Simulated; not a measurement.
# C₂H₁₀GeN₂: trial inputs and their diagnosis

Aim: try 3 inputs for C₂H₁₀GeN₂ as typed, read how each ends, and find what has to change.

Computed with an electronic-structure code, Gaussian basis. Level: the settings change from run to run.

### Step 1. The relaxed structure

The structure was relaxed beforehand with PBE0-D4 in a triple-zeta def2 set.

SMILES `C[NH][GeH2][NH]C`, 15 atoms, charge 0, spin multiplicity 1.

Atoms are counted from 1 here; the program's logs count them from 0.

Bond lengths: C1–N2 1.448 Å, C1–H6 1.093 Å, C1–H7 1.094 Å, C1–H8 1.098 Å, N2–Ge3 1.827 Å, N2–H9 1.008 Å, Ge3–N4 1.839 Å, Ge3–H10 1.538 Å, Ge3–H11 1.547 Å, N4–C5 1.447 Å, N4–H12 1.009 Å, C5–H13 1.100 Å, C5–H14 1.094 Å, C5–H15 1.094 Å. Angles: N2–C1–H6 109.6°, N2–C1–H7 110.3°, N2–C1–H8 114.5°, H6–C1–H7 107.0°, H6–C1–H8 107.0°, H7–C1–H8 108.2°, C1–N2–Ge3 120.1°, C1–N2–H9 113.0°, Ge3–N2–H9 114.5°, N2–Ge3–N4 110.2°, N2–Ge3–H10 110.1°, N2–Ge3–H11 104.9°, N4–Ge3–H10 105.0°, N4–Ge3–H11 113.9°, H10–Ge3–H11 112.9°, Ge3–N4–C5 119.4°, Ge3–N4–H12 114.6°, C5–N4–H12 112.7° and more.

### Step 2. Attempt 1

Input file in.yaml:

```yaml
crystal:
  periodic: [false, false, false]
  atoms:
    - {symbol: C, position_ang: [-1.004058, 0.651562, 0.512465]}
    - {symbol: N, position_ang: [-0.140593, 0.759884, 0.770968]}
    - {symbol: Ge, position_ang: [0.442391, -0.236696, 0.623063]}
    - {symbol: N, position_ang: [0.292215, -0.959496, -0.333460]}
    - {symbol: C, position_ang: [0.541274, -0.439266, -1.263950]}
    - {symbol: H, position_ang: [-1.473897, 0.194099, 0.948712]}
    - {symbol: H, position_ang: [-1.536514, 1.202888, 0.637740]}
    - {symbol: H, position_ang: [-1.321904, 0.654689, -0.176235]}
    - {symbol: H, position_ang: [0.130901, 1.395683, 0.391933]}
    - {symbol: H, position_ang: [0.274334, -0.781537, 1.558183]}
    - {symbol: H, position_ang: [1.613030, 0.107893, 0.799194]}
    - {symbol: H, position_ang: [0.391087, -1.606190, -0.281592]}
    - {symbol: H, position_ang: [1.353034, -0.503542, -1.160083]}
    - {symbol: H, position_ang: [0.177508, -0.921294, -1.859502]}
    - {symbol: H, position_ang: [0.393386, 0.189464, -1.107986]}
basis:
  gaussian: {orbitals: def2-SVP, fitting: {mean_field: def2-universal-jkfit}}
hamiltonian: {xc: {name: CAM-B3LYP}}
scf: {lower_state_search: light}
output: {forces: true}
```

Started as:

```bash
$ dft run in.yaml --threads 4 --pin off --events-out ev --progress --plain --max-ram 11315MiB
```

Standard output:

```text
Functional definition: CAM-B3LYP
  name "CAM-B3LYP"
  cite "Yanai, Tew & Handy, Chem. Phys. Lett. 393, 51 (2004) doi:10.1016/j.cplett.2004.06.011"
  cite "Iikura, Tsuneda, Yanai & Hirao, J. Chem. Phys. 115, 3540 (2001) doi:10.1063/1.1383587"
  cite "Becke, Phys. Rev. A 38, 3098 (1988) doi:10.1103/PhysRevA.38.3098"
  cite "Lee, Yang & Parr, Phys. Rev. B 37, 785 (1988) doi:10.1103/PhysRevB.37.785"
  cite "Vosko, Wilk & Nusair, Can. J. Phys. 58, 1200 (1980) doi:10.1139/p80-159"
  parameter alpha = 0.19
  parameter beta = 0.46
  parameter omega = 0.33/bohr
  parameter ac = 0.81
  # Exact exchange under (alpha + beta erf(omega r))/r, Becke's under what is left of 1/r.
  exchange = (1 - alpha - beta)*b88_x + beta*b88_x_sr(omega) + alpha*exact_x + beta*exact_x_lr(omega)
  correlation = (1 - ac)*vwn5_c + ac*lyp_c
750 factors; integrals over basis functions are off by at most 1.2e-1 eV
750 factors; integrals over basis functions are off by at most 3.3e-7 eV
mean field evaluation 1: about -61593.2661 eV, gradient 1.3e2 eV
mean field evaluation 2: about -61589.3840 eV, gradient 1.4e2 eV
mean field evaluation 4: about -61621.7460 eV, gradient 8.6e0 eV
mean field evaluation 8: about -61621.8333 eV, gradient 6.5e-2 eV
mean field evaluation 16: about -61621.8333 eV, gradient 2.3e-5 eV
mean field -61621.83327177 eV, -2264.5606039587 hartree, gradient 2.3e-5 eV, S^2 0.000000; 0 other end points of the search recorded, 0 dependent functions left out
the calculation of the forces begins
reference -61621.83338736 eV, -2264.5606082065 hartree; 34, 34 occupied and 104, 104 virtual orbitals, 750 factors
Total energy: -61621.83338736 eV, -2264.5606082065 hartree
Atom 0 at    -1.004058     0.651562     0.512465 Å, force   -61.413716    -9.859297   -14.063949 eV/Å
Atom 1 at    -0.140593     0.759884     0.770968 Å, force    38.482824    86.114766    43.877019 eV/Å
Atom 2 at     0.442391    -0.236696     0.623063 Å, force    62.115389   -35.544150    43.676234 eV/Å
Atom 3 at     0.292215    -0.959496    -0.333460 Å, force   -28.058562   -13.190672   -37.452852 eV/Å
Atom 4 at     0.541274    -0.439266    -1.263950 Å, force     8.711661   -31.043593   -31.485138 eV/Å
Atom 5 at    -1.473897     0.194099     0.948712 Å, force   -16.734124   -18.171968    14.297906 eV/Å
Atom 6 at    -1.536514     1.202888     0.637740 Å, force   -20.266447    23.216099     6.488041 eV/Å
Atom 7 at    -1.321904     0.654689    -0.176235 Å, force   -11.981911    -2.824458   -32.515459 eV/Å
Atom 8 at     0.130901     1.395683     0.391933 Å, force     9.228810    18.797624    -7.950512 eV/Å
Atom 9 at     0.274334    -0.781537     1.558183 Å, force    -3.471052   -12.653316    20.402906 eV/Å
Atom 10 at     1.613030     0.107893     0.799194 Å, force    12.914022     2.900810     1.206819 eV/Å
Atom 11 at     0.391087    -1.606190    -0.281592 Å, force     8.029510   -57.460019     3.264480 eV/Å
Atom 12 at     1.353034    -0.503542    -1.160083 Å, force    22.845663    -0.032666    -2.424520 eV/Å
Atom 13 at     0.177508    -0.921294    -1.859502 Å, force    -6.928428    -7.350147   -15.218532 eV/Å
Atom 14 at     0.393386     0.189464    -1.107986 Å, force   -13.473638    57.100988     7.897559 eV/Å
Dipole moment:    -0.221441     0.092126    -0.451373 e Å
```

It took 5.5 s on 4 threads of AMD EPYC, shared host; peak memory 0.43 GiB.

Diagnosis: It ended without an error, which proves nothing about the input. The geometry is squeezed well below its size. The shortest distance is 0.66 Å (N4–H12), against 1.01 Å in the relaxed molecule. Its coordinates are also moved off the relaxed structure (shortest distance 0.66 Å, against 1.01 Å), and have to be restored too. Its energy is no property of the relaxed molecule. To mend it, use the relaxed coordinates.

### Step 3. Attempt 2

Input file in.yaml:

```yaml
crystal:
  periodic: [false, false, false]
  atoms:
    - {symbol: C, position_ang: [-1.670622, 1.121202, 0.781048]}
    - {symbol: N, position_ang: [-0.251799, 1.193921, 1.063471]}
    - {symbol: Ge, position_ang: [0.766883, -0.322617, 1.037159]}
    - {symbol: N, position_ang: [0.410853, -1.300418, -0.478530]}
    - {symbol: C, position_ang: [0.820221, -0.786335, -1.767835]}
    - {symbol: H, position_ang: [-2.121598, 0.320932, 1.374097]}
    - {symbol: H, position_ang: [-2.164590, 2.052776, 1.073167]}
    - {symbol: H, position_ang: [-1.915153, 0.918554, -0.270325]}
    - {symbol: H, position_ang: [0.190354, 2.001687, 0.652620]}
    - {symbol: H, position_ang: [0.374231, -1.242935, 2.205172]}
    - {symbol: H, position_ang: [2.227303, 0.178061, 1.130934]}
    - {symbol: H, position_ang: [0.572122, -2.292461, -0.385610]}
    - {symbol: H, position_ang: [1.901497, -0.845013, -1.962542]}
    - {symbol: H, position_ang: [0.305708, -1.314482, -2.576612]}
    - {symbol: H, position_ang: [0.532790, 0.266329, -1.846814]}
basis:
  gaussian: {orbitals: cc-pVTZ, fitting: {mean_field: cc-pVTZ-jkfit}}
magnetization: {spin_polarized: true, initial_magnetization: 8}
hamiltonian: {xc: {name: revPBE0}}
```

Launched as before.

Standard output:

```text
Functional definition: revPBE0
  name "revPBE0"
  cite "Zhang & Yang, Phys. Rev. Lett. 80, 890 (1998) doi:10.1103/PhysRevLett.80.890"
  cite "Adamo & Barone, J. Chem. Phys. 110, 6158 (1999) doi:10.1063/1.478522"
  cite "Perdew, Burke & Ernzerhof, Phys. Rev. Lett. 77, 3865 (1996) doi:10.1103/PhysRevLett.77.3865"
  parameter a = 0.25
  parameter kappa = 1.245
  parameter beta = 0.06672455060314922
  exchange = (1 - a)*pbe_x(kappa = kappa, mu = beta*pi^2/3) + a*exact_x
  correlation = pbe_c(beta = beta)
823 factors; integrals over basis functions are off by at most 7.3e-1 eV
mean field evaluation 1: about -61691.7128 eV, gradient 4.8e1 eV
mean field evaluation 2: about -61649.6929 eV, gradient 8.8e1 eV
mean field evaluation 4: about -61702.5864 eV, gradient 1.5e1 eV
mean field evaluation 8: about -61704.4119 eV, gradient 6.9e-1 eV
mean field evaluation 16: about -61704.4249 eV, gradient 7.8e-3 eV
mean field evaluation 32: about -61704.4249 eV, gradient 1.9e-5 eV
mean field -61704.42492063 eV, -2267.5957910718 hartree, gradient 6.7e-6 eV, S^2 20.011203; 7 other end points of the search recorded, 0 dependent functions left out
reference -61704.42497769 eV, -2267.5957931687 hartree; 38, 30 occupied and 265, 273 virtual orbitals, 823 factors
Total energy: -61704.42497769 eV, -2267.5957931687 hartree
```

It took 56 s on 4 threads of AMD EPYC, shared host; peak memory 0.9 GiB.

**Diagnosis.** The run converged, but a converged run isn't a right one. The spin is set far too high for this molecule. It asks for 8 unpaired electrons; the ground state has 0. Its energy belongs to an excited spin state, not the ground state. To mend it, set initial_magnetization back to that of the ground state.

### Step 4. Attempt 3

Input file in.yaml:

```yaml
crystal:
  periodic: [false, false, false]
  atoms:
    - {symbol: C, position_ang: [-1.603798, 1.076354, 0.749806]}
    - {symbol: N, position_ang: [-0.241727, 1.146164, 1.020932]}
    - {symbol: Ge, position_ang: [0.736208, -0.309713, 0.995673]}
    - {symbol: N, position_ang: [0.394419, -1.248401, -0.459388]}
    - {symbol: C, position_ang: [0.787412, -0.754881, -1.697122]}
    - {symbol: H, position_ang: [-2.036734, 0.308095, 1.319133]}
    - {symbol: H, position_ang: [-2.078006, 1.970665, 1.030241]}
    - {symbol: H, position_ang: [-1.838547, 0.881812, -0.259512]}
    - {symbol: H, position_ang: [0.182740, 1.921620, 0.626515]}
    - {symbol: H, position_ang: [0.359262, -1.193218, 2.116965]}
    - {symbol: H, position_ang: [2.138211, 0.170938, 1.085697]}
    - {symbol: H, position_ang: [0.549237, -2.200763, -0.370186]}
    - {symbol: H, position_ang: [1.825437, -0.811212, -1.884040]}
    - {symbol: H, position_ang: [0.293480, -1.261903, -2.473548]}
    - {symbol: H, position_ang: [0.511478, 0.255675, -1.772941]}
basis:
  gaussian: {orbitals: cc-pVTZ}
total_charge: -1
magnetization: {spin_polarized: true, initial_magnetization: 1}
hamiltonian: {xc: {name: HF}}
correlation: {method: mp2, frozen_orbitals: {C: 9}}
```

Same command.

Standard output:

```text
Functional definition: HF
  name "HF"
  cite "Fock, Z. Phys. 61, 126 (1930) doi:10.1007/BF01340294"
  parent pbe
  exchange = exact_x
  correlation = 0
Error: "frozen_orbitals" has no count for N
```

It took 0.1 s on 4 threads of AMD EPYC, shared host.

Diagnosis: The program refused the input. Frozen orbitals are typed for one element alone, and the program wants a count for each. It also asks for charge -1 and multiplicity 2, another species or state than the molecule above. Its coordinates are also moved off the relaxed structure (shortest distance 0.97 Å, against 1.01 Å), and have to be restored too. Fix: leave frozen_orbitals out, or give every element a count that its core really has, and set charge and spin to those of the species named.

### Step 5. Summary

```tsv
attempt	level	ended	cause	time
1	CAM-B3LYP/def2-SVP	converged	the geometry is squeezed well below its size	5.5 s
2	revPBE0/cc-pVTZ	converged	the spin is set far too high for this molecule	56 s
3	MP2/cc-pVTZ	refused	frozen orbitals are typed for one element alone, and the program wants a count for each	0.1 s
```

In words: 2 converged, 1 refused. A refusal costs next to no computing time. The dangerous case is the input that converges on a wrong geometry, charge, spin, basis or grid: often only a look at the input shows it.
